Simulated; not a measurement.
# C4H11NSi: a spread of methods and bases, part 2 of 2

Gaussian basis; the settings change from run to run. Earlier steps stand in the parts before.

## (7) B3LYP5/cc-pVTZ-DK

This run has density fitting with cc-pVTZ-jkfit.

Contents of in.yaml:

```yaml
crystal:
  periodic: [false, false, false]
  atoms:
    - {symbol: C, position_ang: [-0.140271, -2.521668, 0.662878]}
    - {symbol: C, position_ang: [0.044138, -1.240876, 0.972137]}
    - {symbol: Si, position_ang: [0.787288, -0.000105, -0.211799]}
    - {symbol: N, position_ang: [1.273223, -0.678324, -1.715821]}
    - {symbol: C, position_ang: [-0.444653, 1.374151, -0.534983]}
    - {symbol: C, position_ang: [-0.979833, 2.042204, 0.728432]}
    - {symbol: H, position_ang: [0.147420, -2.912865, -0.310057]}
    - {symbol: H, position_ang: [-0.578315, -3.235413, 1.355717]}
    - {symbol: H, position_ang: [-0.259360, -0.912666, 1.966854]}
    - {symbol: H, position_ang: [2.013948, 0.556164, 0.430623]}
    - {symbol: H, position_ang: [0.592153, -0.965339, -2.399393]}
    - {symbol: H, position_ang: [2.113776, -1.227165, -1.786504]}
    - {symbol: H, position_ang: [0.044631, 2.110334, -1.181575]}
    - {symbol: H, position_ang: [-1.273512, 0.957900, -1.120287]}
    - {symbol: H, position_ang: [-1.525947, 1.333446, 1.355937]}
    - {symbol: H, position_ang: [-1.663485, 2.861875, 0.493049]}
    - {symbol: H, position_ang: [-0.170203, 2.457944, 1.334890]}
basis:
  gaussian: {orbitals: cc-pVTZ-DK, fitting: {mean_field: cc-pVTZ-jkfit}}
hamiltonian: {xc: {name: B3LYP5}}
output: {forces: true}
```

Command:

```
dft run in.yaml --threads 2 --pin off --events-out ev --progress --plain --max-ram 20480MiB --backend cuda --devices 0, --max-vram 18GiB
```

Output:

```text
Functional definition: B3LYP5
  name "B3LYP5"
  cite "Stephens, Devlin, Chabalowski & Frisch, J. Phys. Chem. 98, 11623 (1994) doi:10.1021/j100096a001"
  cite "Becke, Phys. Rev. A 38, 3098 (1988) doi:10.1103/PhysRevA.38.3098"
  cite "Lee, Yang & Parr, Phys. Rev. B 37, 785 (1988) doi:10.1103/PhysRevB.37.785"
  cite "Vosko, Wilk & Nusair, Can. J. Phys. 58, 1200 (1980) doi:10.1139/p80-159"
  parameter a0 = 0.2
  parameter ax = 0.72
  parameter ac = 0.81
  exchange = (1 - a0 - ax)*slater_x + ax*b88_x + a0*exact_x
  correlation = (1 - ac)*vwn5_c + ac*lyp_c
846 factors; integrals over basis functions are off by at most 7.2e-1 eV
mean field evaluation 1: about -13693.5545 eV, gradient 9.4e1 eV
mean field evaluation 2: about -13678.3595 eV, gradient 1.2e2 eV
mean field evaluation 4: about -13712.2393 eV, gradient 7.3e0 eV
mean field evaluation 8: about -13712.3511 eV, gradient 1.9e-1 eV
mean field evaluation 16: about -13712.3511 eV, gradient 7.3e-5 eV
mean field -13712.35114388 eV, -503.9196099721 hartree, gradient 7.3e-5 eV, S^2 0.000000; 0 other end points of the search recorded, 0 dependent functions left out
the calculation of the forces begins
reference -13712.35146228 eV, -503.9196216733 hartree; 28, 28 occupied and 310, 310 virtual orbitals, 846 factors
Total energy: -13712.35146228 eV, -503.9196216733 hartree
Relativity: scalar
Atom 0 at    -0.140271    -2.521668     0.662878 Å, force    -0.034142    -0.154004     0.002664 eV/Å
Atom 1 at     0.044138    -1.240876     0.972137 Å, force    -0.072706    -0.085050     0.184620 eV/Å
Atom 2 at     0.787288    -0.000105    -0.211799 Å, force     0.173751     0.107694     0.191140 eV/Å
Atom 3 at     1.273223    -0.678324    -1.715821 Å, force     0.102849    -0.077066    -0.246021 eV/Å
Atom 4 at    -0.444653     1.374151    -0.534983 Å, force    -0.050050     0.074722    -0.255237 eV/Å
Atom 5 at    -0.979833     2.042204     0.728432 Å, force    -0.120204     0.146603     0.197117 eV/Å
Atom 6 at     0.147420    -2.912865    -0.310057 Å, force    -0.028122     0.004043     0.081406 eV/Å
Atom 7 at    -0.578315    -3.235413     1.355717 Å, force     0.026359     0.029634    -0.052954 eV/Å
Atom 8 at    -0.259360    -0.912666     1.966854 Å, force     0.022256    -0.027379    -0.056857 eV/Å
Atom 9 at     2.013948     0.556164     0.430623 Å, force    -0.013268    -0.005276    -0.015489 eV/Å
Atom 10 at     0.592153    -0.965339    -2.399393 Å, force     0.004996    -0.024223    -0.035441 eV/Å
Atom 11 at     2.113776    -1.227165    -1.786504 Å, force     0.012617    -0.028990    -0.030631 eV/Å
Atom 12 at     0.044631     2.110334    -1.181575 Å, force    -0.046379    -0.021393     0.030335 eV/Å
Atom 13 at    -1.273512     0.957900    -1.120287 Å, force     0.028192     0.040429     0.019537 eV/Å
Atom 14 at    -1.525947     1.333446     1.355937 Å, force     0.015790     0.049653    -0.020998 eV/Å
Atom 15 at    -1.663485     2.861875     0.493049 Å, force     0.022768    -0.025196     0.024358 eV/Å
Atom 16 at    -0.170203     2.457944     1.334890 Å, force    -0.044707    -0.004200    -0.017548 eV/Å
Dipole moment:    -0.095833    -0.148782    -0.133768 e Å
```

Wall time 2.8 s (1 × H100 (card shared with other runs) with 2 threads of AMD EPYC 7R13, shared host); peak host memory 0.84 GiB.

Largest force 0.280 eV/Å, dipole 1.07 D.

## (8) SVWN5/def2-mTZVP

in.yaml: that of step 7 with these lines changed.

```diff
@@ -21,4 +21,4 @@
 basis:
-  gaussian: {orbitals: cc-pVTZ-DK, fitting: {mean_field: cc-pVTZ-jkfit}}
-hamiltonian: {xc: {name: B3LYP5}}
+  gaussian: {orbitals: def2-mTZVP}
+hamiltonian: {xc: {name: SVWN5}}
 output: {forces: true}
```

Command:

```
dft run in.yaml --threads 2 --pin off --events-out ev --progress --plain --max-ram 20480MiB --backend cpu
```

Output:

```text
Functional definition: SVWN5
  name "SVWN5"
  cite "Dirac, Proc. Camb. Phil. Soc. 26, 376 (1930) doi:10.1017/S0305004100016108"
  cite "Slater, Phys. Rev. 81, 385 (1951) doi:10.1103/PhysRev.81.385"
  cite "Vosko, Wilk & Nusair, Can. J. Phys. 58, 1200 (1980) doi:10.1139/p80-159"
  exchange = slater_x
  correlation = vwn5_c
1572 factors; their error is unknown
mean field evaluation 1: about -13584.1309 eV, gradient 1.1e2 eV
mean field evaluation 2: about -13528.8886 eV, gradient 1.8e2 eV
mean field evaluation 4: about -13611.7838 eV, gradient 1.9e1 eV
mean field evaluation 8: about -13612.5785 eV, gradient 1.4e-1 eV
mean field evaluation 16: about -13612.5012 eV, gradient 4.0e-3 eV
mean field -13612.50124837 eV, -500.2501939928 hartree, gradient 3.0e-5 eV, S^2 0.000000; 0 other end points of the search recorded, 0 dependent functions left out
the calculation of the forces begins
reference -13612.50129775 eV, -500.2501958074 hartree; 28, 28 occupied and 122, 122 virtual orbitals, 1572 factors
Total energy: -13612.50129775 eV, -500.2501958074 hartree
Atom 0 at    -0.140271    -2.521668     0.662878 Å, force     0.034177     0.297626     0.077745 eV/Å
Atom 1 at     0.044138    -1.240876     0.972137 Å, force     0.095473     0.023965    -0.322941 eV/Å
Atom 2 at     0.787288    -0.000105    -0.211799 Å, force    -0.256733    -0.002540     0.080140 eV/Å
Atom 3 at     1.273223    -0.678324    -1.715821 Å, force    -0.088292     0.375696     0.387791 eV/Å
Atom 4 at    -0.444653     1.374151    -0.534983 Å, force     0.052070    -0.025188     0.508993 eV/Å
Atom 5 at    -0.979833     2.042204     0.728432 Å, force     0.237564    -0.293295    -0.481391 eV/Å
Atom 6 at     0.147420    -2.912865    -0.310057 Å, force     0.121459    -0.130052    -0.365418 eV/Å
Atom 7 at    -0.578315    -3.235413     1.355717 Å, force    -0.142815    -0.236832     0.222669 eV/Å
Atom 8 at    -0.259360    -0.912666     1.966854 Å, force    -0.092958     0.138786     0.332385 eV/Å
Atom 9 at     2.013948     0.556164     0.430623 Å, force     0.160385     0.077764     0.073193 eV/Å
Atom 10 at     0.592153    -0.965339    -2.399393 Å, force    -0.410550    -0.147006    -0.413775 eV/Å
Atom 11 at     2.113776    -1.227165    -1.786504 Å, force     0.510811    -0.298621    -0.050103 eV/Å
Atom 12 at     0.044631     2.110334    -1.181575 Å, force     0.134741     0.193085    -0.185124 eV/Å
Atom 13 at    -1.273512     0.957900    -1.120287 Å, force    -0.234048    -0.103186    -0.164891 eV/Å
Atom 14 at    -1.525947     1.333446     1.355937 Å, force    -0.155120    -0.210162     0.186815 eV/Å
Atom 15 at    -1.663485     2.861875     0.493049 Å, force    -0.186860     0.222649    -0.058389 eV/Å
Atom 16 at    -0.170203     2.457944     1.334890 Å, force     0.220697     0.117310     0.172301 eV/Å
Dipole moment:    -0.101387    -0.164996    -0.135519 e Å
```

It took 2.8 s on 2 threads of AMD EPYC 7R13, shared host.

Largest force 0.612 eV/Å, dipole 1.14 D.

## (9) revPBE/STO-3G

This run has charge +1, multiplicity 2, coordinates scaled by 1.12, high accuracy.

Contents of in.yaml:

```yaml
crystal:
  periodic: [false, false, false]
  atoms:
    - {symbol: C, position_ang: [-0.157104, -2.824268, 0.742424]}
    - {symbol: C, position_ang: [0.049435, -1.389781, 1.088794]}
    - {symbol: Si, position_ang: [0.881762, -0.000117, -0.237215]}
    - {symbol: N, position_ang: [1.426010, -0.759723, -1.921719]}
    - {symbol: C, position_ang: [-0.498011, 1.539049, -0.599181]}
    - {symbol: C, position_ang: [-1.097413, 2.287268, 0.815844]}
    - {symbol: H, position_ang: [0.165110, -3.262409, -0.347264]}
    - {symbol: H, position_ang: [-0.647713, -3.623662, 1.518403]}
    - {symbol: H, position_ang: [-0.290483, -1.022186, 2.202877]}
    - {symbol: H, position_ang: [2.255622, 0.622903, 0.482298]}
    - {symbol: H, position_ang: [0.663212, -1.081180, -2.687320]}
    - {symbol: H, position_ang: [2.367429, -1.374424, -2.000884]}
    - {symbol: H, position_ang: [0.049987, 2.363575, -1.323364]}
    - {symbol: H, position_ang: [-1.426333, 1.072848, -1.254721]}
    - {symbol: H, position_ang: [-1.709061, 1.493460, 1.518650]}
    - {symbol: H, position_ang: [-1.863103, 3.205300, 0.552215]}
    - {symbol: H, position_ang: [-0.190628, 2.752898, 1.495077]}
basis:
  gaussian: {orbitals: STO-3G}
total_charge: 1
magnetization: {spin_polarized: true, initial_magnetization: 1}
hamiltonian: {xc: {name: revPBE}}
accuracy: high
output: {forces: true}
```

Launched as before.

Output:

```text
Functional definition: revPBE
  name "revPBE"
  cite "Zhang & Yang, Phys. Rev. Lett. 80, 890 (1998) doi:10.1103/PhysRevLett.80.890"
  cite "Perdew, Burke & Ernzerhof, Phys. Rev. Lett. 77, 3865 (1996) doi:10.1103/PhysRevLett.77.3865"
  parameter kappa = 1.245
  parameter beta = 0.06672455060314922
  exchange = pbe_x(kappa = kappa, mu = beta*pi^2/3)
  correlation = pbe_c(beta = beta)
974 factors; integrals over basis functions are off by at most 3.3e-9 eV
mean field evaluation 1: about -13514.4826 eV, gradient 2.6e1 eV
mean field evaluation 2: about -13459.4473 eV, gradient 7.8e1 eV
mean field evaluation 4: about -13517.6807 eV, gradient 1.7e1 eV
mean field evaluation 8: about -13516.1361 eV, gradient 1.8e1 eV
mean field evaluation 16: about -13520.0334 eV, gradient 4.3e-2 eV
mean field evaluation 32: about -13519.9865 eV, gradient 1.6e-2 eV
mean field -13520.03352541 eV, -496.8520678510 hartree, gradient 2.7e-8 eV, S^2 0.753820; 3 other end points of the search recorded, 0 dependent functions left out
the calculation of the forces begins
reference -13520.03352994 eV, -496.8520680174 hartree; 28, 27 occupied and 17, 18 virtual orbitals, 974 factors
Total energy: -13520.03352994 eV, -496.8520680174 hartree
Atom 0 at    -0.157104    -2.824268     0.742424 Å, force     0.171752     1.669567     0.110279 eV/Å
Atom 1 at     0.049435    -1.389781     1.088794 Å, force    -0.305032    -2.688825    -0.356429 eV/Å
Atom 2 at     0.881762    -0.000117    -0.237215 Å, force     0.599925     1.337110     1.777891 eV/Å
Atom 3 at     1.426010    -0.759723    -1.921719 Å, force    -0.509922    -1.233511     0.477037 eV/Å
Atom 4 at    -0.498011     1.539049    -0.599181 Å, force    -0.887347     0.606778    -0.949161 eV/Å
Atom 5 at    -1.097413     2.287268     0.815844 Å, force     0.057927     0.020971     0.845610 eV/Å
Atom 6 at     0.165110    -3.262409    -0.347264 Å, force    -0.964824     1.107525     2.772269 eV/Å
Atom 7 at    -0.647713    -3.623662     1.518403 Å, force     1.448366     2.059709    -1.796530 eV/Å
Atom 8 at    -0.290483    -1.022186     2.202877 Å, force     0.667162    -0.626082    -2.945800 eV/Å
Atom 9 at     2.255622     0.622903     0.482298 Å, force    -2.541427    -1.414954    -1.607621 eV/Å
Atom 10 at     0.663212    -1.081180    -2.687320 Å, force     1.651129     0.563376     1.475823 eV/Å
Atom 11 at     2.367429    -1.374424    -2.000884 Å, force    -1.863947     1.314360    -0.037278 eV/Å
Atom 12 at     0.049987     2.363575    -1.323364 Å, force    -1.255176    -2.113929     1.989506 eV/Å
Atom 13 at    -1.426333     1.072848    -1.254721 Å, force     2.358702     1.127301     1.801401 eV/Å
Atom 14 at    -1.709061     1.493460     1.518650 Å, force     1.609047     1.983972    -1.983603 eV/Å
Atom 15 at    -1.863103     3.205300     0.552215 Å, force     2.057352    -2.465479     0.349563 eV/Å
Atom 16 at    -0.190628     2.752898     1.495077 Å, force    -2.293688    -1.247889    -1.922957 eV/Å
Dipole moment:     0.359852    -0.695028    -0.519816 e Å
```

Wall time 12 s (2 threads of AMD EPYC 7R13, shared host).

Largest force 3.323 eV/Å, ⟨S²⟩ 0.754.

## (10) All runs side by side

```tsv
level	charge	multiplicity	geometry	functions	energy (eV)	time
B2GP-PLYP/6-31G	1	2	relaxed	80	-13666.660	19 s
wPBEh/def2-SVPD	0	1	shaken	212	-13665.261	14 s
B3LYP/def2-TZVP	0	1	relaxed	258	-13699.762	7.5 s
r2SCAN50/def2-TZVPP	0	1	relaxed	351	-13692.848	3.2 s
B3LYP/def2-mTZVPP	1	2	relaxed	182	-13689.553	27 s
B3LYP5/cc-pVTZ-DK	0	1	relaxed	338	-13712.351	2.8 s
SVWN5/def2-mTZVP	0	1	relaxed	150	-13612.501	2.8 s
revPBE/STO-3G	1	2	scaled	45	-13520.034	12 s
```

## (11) What came out

What follows sums up all 2 parts.

| quantity | value |
| --- | --- |
| runs | 8 |
| quickest | SVWN5/def2-mTZVP, 2.8 s |
| slowest | B3LYP/def2-mTZVPP, 27 s |
| spread of total energies, same state and geometry | 99.9 eV |
| dipole, same state and geometry | 1.07 to 1.14 D |

What this shows: Run time spans a factor of 10, from SVWN5/def2-mTZVP to B3LYP/def2-mTZVPP. The jobs differ in tasks and options as well as level. The totals spread over 100 eV; they can't be compared across methods or bases. Some of these runs are scalar-relativistic and others not, which shifts the totals of all-electron atoms past neon by eV; core potentials, where a basis has them, take the core out of the total altogether. At the PBE0-D4/def2-TZVP geometry and in the same state, runs without warnings or point charges leave forces up to 0.61 eV/Å (SVWN5/def2-mTZVP), against 40.9 eV/Å where the atoms were moved. At that geometry and state the dipole changes by 7 % between the lowest and highest value.
